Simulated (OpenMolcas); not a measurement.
# Ni⁴⁺ among point charges: CASSCF and CASPT2 levels and susceptibility, part 2 of 2

Aim: the splitting of the states of Ni⁴⁺ in the field of 3 point charges, its lowest levels with spin-orbit coupling and its magnetic susceptibility.

OpenMolcas 26.06; ANO-RCC-VDZP, DKH2, active space 6 electrons in 5 orbitals (3d), orbitals: per spin and parity. Surroundings: 3 point charges of -2 e arranged as a planar triangle (D3h), 2.09 Å from the ion. The steps go on from the part before.

## Step 7: CASPT2: IPEA 0.25, imaginary shift 0.1 (closed shells correlated: 3s 3p)

The input, a.inp:

```
>>> COPY JOB001 $Project.JobIph
&CASPT2
Multistate=5 1 2 3 4 5
NoMult
Frozen=5
IPEA=0.25
Imaginary=0.1
MaxIter=60
WThr=0.0 0.3 0.05
PrWF=0.5
NoMix
>>> COPY JOB002 $Project.JobIph
&CASPT2
Multistate=45 1 2 3 4 5 6 7 8 9 10 11 12 13 14 15 16 17 18 19 20 21 22
23 24 25 26 27 28 29 30 31 32 33 34 35 36 37 38 39 40 41 42 43 44 45
NoMult
Frozen=5
IPEA=0.25
Imaginary=0.1
MaxIter=60
WThr=0.0 0.3 0.05
PrWF=0.5
NoMix
>>> COPY JOB003 $Project.JobIph
&CASPT2
Multistate=50 1 2 3 4 5 6 7 8 9 10 11 12 13 14 15 16 17 18 19 20 21 22
23 24 25 26 27 28 29 30 31 32 33 34 35 36 37 38 39 40 41 42 43 44 45 46
47 48 49 50
NoMult
Frozen=5
IPEA=0.25
Imaginary=0.1
MaxIter=60
WThr=0.0 0.3 0.05
PrWF=0.5
NoMix
```

Output:

```text
Orbital specifications:
      -----------------------

      Symmetry species                           1
                                                 a
      Frozen orbitals                            5
      Inactive orbitals                          4
      Active orbitals                            5
      Secondary orbitals                        20
      Deleted orbitals                           0
      Number of basis functions                 34
Type of calculation                        SS-CASPT2
      Fock operator                              state-specific
      IPEA shift                                 0.25
      Real shift                                 0.00
      Imaginary shift                            0.10
      The input orbitals will be transformed to quasi-canonical
Reference energy:       -1521.0927832764
      E2 (Non-variational):      -0.2948866580
      Shift correction:          -0.0000516884
      E2 (Variational):          -0.2949383465
      Total energy:           -1521.3877216229
      Residual norm:              0.0000005140
      Reference weight:           0.96506
      Contributions to the CASPT2 correlation energy
      Active & Virtual Only:         -0.0846549295
      One Inactive Excited:          -0.1469861794
      Two Inactive Excited:          -0.0632455491
Reference energy:       -1521.0878876522
      E2 (Non-variational):      -0.2946898828
      Shift correction:          -0.0000515866
      E2 (Variational):          -0.2947414694
      Total energy:           -1521.3826291216
      Residual norm:              0.0000006727
      Reference weight:           0.96510
      Contributions to the CASPT2 correlation energy
      Active & Virtual Only:         -0.0845286667
      One Inactive Excited:          -0.1468935710
      Two Inactive Excited:          -0.0632676452
::    CASPT2 Root  1     Total energy:  -1521.38772162
::    CASPT2 Root  2     Total energy:  -1521.38262912
::    CASPT2 Root  3     Total energy:  -1521.38262913
::    CASPT2 Root  4     Total energy:  -1521.35995271
::    CASPT2 Root  5     Total energy:  -1521.35995491
Orbital specifications:
      -----------------------

      Symmetry species                           1
                                                 a
      Frozen orbitals                            5
      Inactive orbitals                          4
      Active orbitals                            5
      Secondary orbitals                        20
      Deleted orbitals                           0
      Number of basis functions                 34
Type of calculation                        SS-CASPT2
      Fock operator                              state-specific
      IPEA shift                                 0.25
      Real shift                                 0.00
      Imaginary shift                            0.10
      The input orbitals will be transformed to quasi-canonical
Reference energy:       -1520.9544683041
      E2 (Non-variational):      -0.2988436391
      Shift correction:          -0.0000519404
      E2 (Variational):          -0.2988955795
      Total energy:           -1521.2533638836
      Residual norm:              0.0000002190
      Reference weight:           0.96455
      Contributions to the CASPT2 correlation energy
      Active & Virtual Only:         -0.0835150977
      One Inactive Excited:          -0.1582261991
      Two Inactive Excited:          -0.0571023423
Reference energy:       -1520.9544683041
      E2 (Non-variational):      -0.2988412261
      Shift correction:          -0.0000519374
      E2 (Variational):          -0.2988931635
      Total energy:           -1521.2533614676
      Residual norm:              0.0000002190
      Reference weight:           0.96455
      Contributions to the CASPT2 correlation energy
      Active & Virtual Only:         -0.0835148074
      One Inactive Excited:          -0.1582261756
      Two Inactive Excited:          -0.0571002431
::    CASPT2 Root  1     Total energy:  -1521.25336388
::    CASPT2 Root  2     Total energy:  -1521.25336147
::    CASPT2 Root  3     Total energy:  -1521.25131152
::    CASPT2 Root  4     Total energy:  -1521.25130876
::    CASPT2 Root  5     Total energy:  -1521.25112036
::    CASPT2 Root  6     Total energy:  -1521.25112100
::    CASPT2 Root  7     Total energy:  -1521.24917934
::    CASPT2 Root  8     Total energy:  -1521.24923919
::    CASPT2 Root  9     Total energy:  -1521.24627845
::    CASPT2 Root 10     Total energy:  -1521.24627845
::    CASPT2 Root 11     Total energy:  -1521.24574112
::    CASPT2 Root 12     Total energy:  -1521.25152588
::    CASPT2 Root 13     Total energy:  -1521.25152583
::    CASPT2 Root 14     Total energy:  -1521.25248508
::    CASPT2 Root 15     Total energy:  -1521.24233063
::    CASPT2 Root 16     Total energy:  -1521.24236257
::    CASPT2 Root 17     Total energy:  -1521.23911374
::    CASPT2 Root 18     Total energy:  -1521.23911365
::    CASPT2 Root 19     Total energy:  -1521.23840484
::    CASPT2 Root 20     Total energy:  -1521.23840029
::    CASPT2 Root 21     Total energy:  -1521.23770368
::    CASPT2 Root 22     Total energy:  -1521.22073663
::    CASPT2 Root 23     Total energy:  -1521.21722702
::    CASPT2 Root 24     Total energy:  -1521.21722702
::    CASPT2 Root 25     Total energy:  -1521.21489014
::    CASPT2 Root 26     Total energy:  -1521.21499855
::    CASPT2 Root 27     Total energy:  -1521.21226559
::    CASPT2 Root 28     Total energy:  -1521.21226632
::    CASPT2 Root 29     Total energy:  -1521.21066700
::    CASPT2 Root 30     Total energy:  -1521.21067712
Orbital specifications:
      -----------------------

      Symmetry species                           1
                                                 a
      Frozen orbitals                            5
      Inactive orbitals                          4
      Active orbitals                            5
      Secondary orbitals                        20
      Deleted orbitals                           0
      Number of basis functions                 34
Type of calculation                        SS-CASPT2
      Fock operator                              state-specific
      IPEA shift                                 0.25
      Real shift                                 0.00
      Imaginary shift                            0.10
      The input orbitals will be transformed to quasi-canonical
Reference energy:       -1520.8944443524
      E2 (Non-variational):      -0.2991668969
      Shift correction:          -0.0000517739
      E2 (Variational):          -0.2992186708
      Total energy:           -1521.1936630232
      Residual norm:              0.0000001760
      Reference weight:           0.96462
      Contributions to the CASPT2 correlation energy
      Active & Virtual Only:         -0.0827909787
      One Inactive Excited:          -0.1627086651
      Two Inactive Excited:          -0.0536672530
Reference energy:       -1520.8944443505
      E2 (Non-variational):      -0.2993158526
      Shift correction:          -0.0000518411
      E2 (Variational):          -0.2993676937
      Total energy:           -1521.1938120442
      Residual norm:              0.0000001763
      Reference weight:           0.96459
      Contributions to the CASPT2 correlation energy
      Active & Virtual Only:         -0.0827910699
      One Inactive Excited:          -0.1628575279
      Two Inactive Excited:          -0.0536672548
::    CASPT2 Root  1     Total energy:  -1521.19366302
::    CASPT2 Root  2     Total energy:  -1521.19381204
::    CASPT2 Root  3     Total energy:  -1521.18941634
::    CASPT2 Root  4     Total energy:  -1521.18941634
::    CASPT2 Root  5     Total energy:  -1521.18259884
::    CASPT2 Root  6     Total energy:  -1521.18251365
::    CASPT2 Root  7     Total energy:  -1521.18139914
::    CASPT2 Root  8     Total energy:  -1521.18139683
::    CASPT2 Root  9     Total energy:  -1521.18723945
::    CASPT2 Root 10     Total energy:  -1521.18528715
::    CASPT2 Root 11     Total energy:  -1521.18528741
::    CASPT2 Root 12     Total energy:  -1521.18286511
::    CASPT2 Root 13     Total energy:  -1521.18286121
::    CASPT2 Root 14     Total energy:  -1521.17485123
::    CASPT2 Root 15     Total energy:  -1521.17485114
::    CASPT2 Root 16     Total energy:  -1521.17379402
::    CASPT2 Root 17     Total energy:  -1521.17671939
::    CASPT2 Root 18     Total energy:  -1521.17685701
::    CASPT2 Root 19     Total energy:  -1521.17358398
::    CASPT2 Root 20     Total energy:  -1521.17357874
::    CASPT2 Root 21     Total energy:  -1521.17385569
::    CASPT2 Root 22     Total energy:  -1521.17386424
::    CASPT2 Root 23     Total energy:  -1521.16193329
::    CASPT2 Root 24     Total energy:  -1521.15789077
::    CASPT2 Root 25     Total energy:  -1521.15792185
::    CASPT2 Root 26     Total energy:  -1521.14503296
::    CASPT2 Root 27     Total energy:  -1521.14503293
::    CASPT2 Root 28     Total energy:  -1521.12953000
::    CASPT2 Root 29     Total energy:  -1521.11862470
::    CASPT2 Root 30     Total energy:  -1521.11862134
```

This run: 9 s of run time, 1 thread of Arm Neoverse V1, shared host.

SS-CASPT2: lowest energy less the reference's lowest, -0.2949 hartree; reference weights 0.956 to 0.965.

Spin-free states, with their symmetry labels:

| state | degeneracy | E (cm-1) | free-ion L (%) |
| --- | --- | --- | --- |
| 5A1 | 1 | 0 | D (100) |
| 5E | 2 | 1118 | D (100) |
| 5E | 2 | 6094 | D (100) |
| 3E | 2 | 29488 | H (100) |
| 3A2 | 1 | 29681 | P (66) |
| 3E | 2 | 29892 | P (60) |
| 3E | 2 | 29939 | H (92) |
| triplet | 2 | 29980 | H (89) |
| 3E | 2 | 30400 | H (90) |
| 3E | 2 | 31043 | H (92) |
| 3A2 | 1 | 31161 | H (90) |
| 3E | 2 | 31906 | F (86) |
| 3E | 2 | 32616 | F (47) |
| 3A2 | 1 | 32771 | F (98) |
| 3A1 | 1 | 32772 | F (98) |
| 3A2 | 1 | 32925 | F (62) |
| 3A1 | 1 | 36649 | G (95) |
| 3E | 2 | 37419 | G (79) |
| 3E | 2 | 37920 | G (80) |
| 3A2 | 1 | 38508 | G (87) |
| 3A1 | 1 | 38508 | G (87) |
| 3E | 2 | 38858 | G (92) |
| singlet | 2 | 42575 | I (100) |
| 1E | 2 | 43523 | I (100) |

With spin-orbit coupling:

```
E (cm-1)  Degeneracy  Label  2S+1                g
       0           1     A1     5                 
      55           2      E     5   0.00 0.00 3.80
     240           2      E     5   0.00 0.00 7.61
    1140           2            5   0.00 0.00 9.99
    1590           2      E     5   0.00 0.00 6.38
    1750           2      E     5   0.00 0.00 2.85
    1810           1     A2     5                 
    2230           1     A1     5                 
    2250           2      E     5   0.00 0.00 5.33
    5680           2      E     5  0.00 0.00 12.00
    6190           2            5   0.00 0.00 8.02
    6650           2      E     5   0.00 0.00 4.02
    7070           2      E     5   0.00 0.00 0.02
    7460           1     A1     5                 
    7460           1     A2     5                 
   29080           1     A1     3                 
   29180           2      E     3   0.00 0.00 2.92
   29470           2      E     3   0.00 0.00 5.66
   29550           2            3  0.00 0.00 13.99
   29660           2      E     3  0.00 0.00 10.64
   29770           2      E     3   0.00 0.00 7.70
   29880           1     A2     3                 
   29880           1     A1     3                 
   30050           2      E     3   0.00 0.00 2.75
```

Powder χT (cm³ K/mol): 0.26 at 2 K, 0.65 at 5 K, 1.30 at 10 K, 2.48 at 20 K, 3.98 at 50 K, 4.49 at 100 K, 4.65 at 150 K, 4.73 at 200 K, 4.77 at 250 K, 4.80 at 300 K.

## Step 8: The methods side by side

A. CASSCF
B. SS-CASPT2, IPEA 0.25, imaginary shift 0.1 (closed shells correlated: 3s 3p)

| method | ground state | first state of that spin (cm-1) | first gap with spin-orbit (cm-1) | χT at 300 K |
| --- | --- | --- | --- | --- |
| A | 5A1 | 5E 1074 | 53.7 | 4.83 |
| B | 5A1 | 5E 1118 | 54.5 | 4.80 |

## Step 9: Summary of results

What follows sums up all 2 parts.

| quantity | value |
| --- | --- |
| method | SS-CASPT2, IPEA 0.25, imaginary shift 0.1 (closed shells correlated: 3s 3p) |
| spin-free ground state | 5A1, 1-fold in its orbital part |
| first state of the same spin within the active space | 5E at 1120 cm⁻¹ |
| lowest level | 1-fold A1 |
| next level | 54.5 cm⁻¹ |
| χT at 300 K | 4.80 cm³ K/mol |
| effective moment at 300 K | 6.20 μB |

Cost by method:

| method | time of its own steps | time with the reference |
| --- | --- | --- |
| A. CASSCF | 26 s | 26 s |
| B. SS-CASPT2, IPEA 0.25, imaginary shift 0.1, +3s 3p | 9 s | 35 s |

Times are of one thread on a shared host.

The spin-free ground state (5A1) comes to 100 % from free-ion D terms and keeps the highest spin of the shell. χT at 300 K is 4.80, against 3.01 cm³ K/mol for the spin alone, so orbital moment adds to it. An active space of the d shell alone favours high spin; real ions in strong fields can be low spin. CASPT2 does not keep the components of a term degenerate, and the means are used. The field of point charges can differ much from that of real complexes. With metal d orbitals alone active, the gaps between spin states are rough; where two lie within a few thousand cm-1, their order is open. Point charges carry no covalency, so the field is a model and not that of real ligands.
